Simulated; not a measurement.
# Molecular dynamics of K$_{8}$Ag$_{7}$Se$_{8}$, charge -1

input.yaml

```yaml
crystal:
  lattice:
    - [9.213561, 0.0, 0.0]
    - [0.0, 9.213561, 0.0]
    - [0.0, 0.0, 7.852177]
  atoms:
    - { symbol: K, position: [-0.00028227, 0.31963098, 0.35924332] }
    - { symbol: K, position: [0.25395784, -0.03828041, 0.68187935] }
    - { symbol: Ag, position: [0.00256582, 0.06869465, 0.00513574] }
    - { symbol: Ag, position: [0.33659259, 0.21015665, 0.03255495] }
    - { symbol: Se, position: [0.25355976, 0.07680525, 0.27889742] }
    - { symbol: Se, position: [-0.06662811, 0.30533767, 0.7539757] }
    - { symbol: K, position: [0.00907251, 0.83485639, 0.34562264] }
    - { symbol: K, position: [0.25928524, 0.45325375, 0.59225362] }
    - { symbol: Ag, position: [0.07277409, 0.4190551, -0.01009561] }
    - { symbol: Ag, position: [0.1984568, 0.67741487, -0.08070743] }
    - { symbol: Se, position: [0.20202542, 0.5498912, 0.23392544] }
    - { symbol: Se, position: [-0.04424643, 0.80262963, 0.78074039] }
    - { symbol: K, position: [0.63831221, 0.22421397, 0.41012169] }
    - { symbol: K, position: [0.61616661, -0.06642019, 0.87143289] }
    - { symbol: Ag, position: [0.74898537, 0.2714866, -0.01907576] }
    - { symbol: Se, position: [0.79298531, 0.0375905, 0.18119888] }
    - { symbol: Se, position: [0.49804939, 0.25250921, 0.78527306] }
    - { symbol: K, position: [0.49182638, 0.78983981, 0.29067639] }
    - { symbol: K, position: [0.74116198, 0.5447544, 0.6540353] }
    - { symbol: Ag, position: [0.44951699, 0.50715811, -0.0190792] }
    - { symbol: Ag, position: [0.86313648, 0.64509432, 0.03715654] }
    - { symbol: Se, position: [0.695458, 0.52098447, 0.23318326] }
    - { symbol: Se, position: [0.42911603, 0.69809888, 0.72509077] }
total_charge: -1
basis:
  ecutwfc: 420.0
kpoints:
  mp_grid: { grid: [1, 1, 1] }
hamiltonian:
  xc: pbe
scf:
  occupations: { method: fermi_dirac, width: 0.05 }
  lower_state_search: "off"
md:
  timestep: 3.0
  n_steps: 400
  ensemble: nvt_nose_hoover
  temperature: 650.0
  initial_velocities: maxwell_boltzmann
  seed: 586953
  nose_hoover: { tau: 100.0, chain_length: 3 }
```

Command:

```bash
$ dft run input.yaml --threads 2 --pin off --max-ram 5120MiB --backend cpu --events-out ev --progress --plain --runs-dir out
```

It goes on from the last frame of an earlier run, with new velocities.

Output, in part (step lines):

```
md step     0: t =     0.00 fs  T =   650.0 K  F+E_penalty+E_count = -109194.11562374 eV  E_kin = 1.848418 eV  conserved = -109192.26720575 eV  (11 SCF iters)
md step     1: t =     3.00 fs  T =   658.4 K  F+E_penalty+E_count = -109194.13951619 eV  E_kin = 1.872229 eV  conserved = -109192.26728142 eV  (8 SCF iters)
md step     2: t =     6.00 fs  T =   667.3 K  F+E_penalty+E_count = -109194.16506042 eV  E_kin = 1.897640 eV  conserved = -109192.26736483 eV  (8 SCF iters)
md step     3: t =     9.00 fs  T =   676.4 K  F+E_penalty+E_count = -109194.19102597 eV  E_kin = 1.923380 eV  conserved = -109192.26744818 eV  (8 SCF iters)
md step     4: t =    12.00 fs  T =   685.1 K  F+E_penalty+E_count = -109194.21617430 eV  E_kin = 1.948169 eV  conserved = -109192.26752171 eV  (8 SCF iters)
md step     5: t =    15.00 fs  T =   693.1 K  F+E_penalty+E_count = -109194.23940349 eV  E_kin = 1.970864 eV  conserved = -109192.26757565 eV  (3 SCF iters)
md step     6: t =    18.00 fs  T =   700.0 K  F+E_penalty+E_count = -109194.25989856 eV  E_kin = 1.990610 eV  conserved = -109192.26760067 eV  (3 SCF iters)
md step     7: t =    21.00 fs  T =   705.8 K  F+E_penalty+E_count = -109194.27726365 eV  E_kin = 2.006973 eV  conserved = -109192.26759064 eV  (3 SCF iters)
[... lines left out ...]
md step   400: t =  1200.00 fs  T =   535.1 K  F+E_penalty+E_count = -109193.89431142 eV  E_kin = 1.521637 eV  conserved = -109192.26672399 eV  (8 SCF iters)
```

The steps, from the saved trajectory:

```csv
time (fs),T (K),potential energy less start (eV),conserved less start (meV/atom)
0.0,650,0.000,0.00
39.0,728,-0.239,0.01
78.0,817,-0.615,-0.02
117.0,607,-0.319,-0.01
156.0,413,0.026,0.00
195.0,441,-0.113,-0.02
234.0,332,0.259,0.01
273.0,481,0.065,-0.01
312.0,654,-0.126,-0.01
351.0,590,0.168,0.03
390.0,766,-0.261,-0.03
429.0,592,0.242,0.03
468.0,690,-0.016,-0.01
507.0,643,0.125,0.00
546.0,633,0.160,0.01
585.0,668,0.085,0.00
624.0,610,0.274,0.02
663.0,745,-0.065,-0.02
702.0,567,0.447,0.01
741.0,562,0.520,0.01
780.0,728,0.242,0.00
819.0,709,0.505,0.02
858.0,823,0.371,0.01
897.0,813,0.470,0.03
936.0,712,0.652,0.02
975.0,660,0.592,0.03
1014.0,706,0.115,0.01
1053.0,571,0.147,0.02
1092.0,517,0.141,0.01
1131.0,527,0.095,0.01
1170.0,526,0.159,0.01
```

The run went to its last step. The conserved energy stayed within 0.059 meV per atom of its start (net change 0.021 meV per atom), so the integration is sound. A run of 1.2 ps of so small a system gives no equilibrium averages. Limits of this set-up: coarse k mesh, charged cell in a uniform background, uncorrected.

Mean squared displacements from the first frame to the last, about the centre of mass: K 1.59 Å², Ag 0.67 Å², Se 0.38 Å².

Last frame:

```xyz
23
Lattice="9.2136 0.0000 0.0000 0.0000 9.2136 0.0000 0.0000 0.0000 7.8522" Properties=species:S:1:pos:R:3
K 0.328 2.492 2.958
K 1.399 -0.012 4.833
Ag -0.282 0.292 0.015
Ag 2.887 1.506 -0.330
Se 2.227 0.131 1.946
Se 0.296 2.510 6.000
K -0.651 6.562 2.215
K 2.249 4.990 5.242
Ag 0.772 4.047 0.161
Ag 2.486 7.219 -0.051
Se 2.068 5.062 2.047
Se -0.218 7.166 6.444
K 4.268 2.599 2.415
K 6.724 -0.047 5.302
Ag 7.072 2.471 0.534
Se 7.307 0.271 2.225
Se 4.459 2.503 5.868
K 4.780 7.535 1.784
K 7.026 4.493 5.000
Ag 4.286 4.517 -0.115
Ag 6.901 6.129 -0.309
Se 6.325 4.630 1.695
Se 4.440 6.881 6.134
```

Run time: 11 min on 2 threads of AMD EPYC 9R14 (Zen 4) (shared host), peak memory 0.89 GiB.
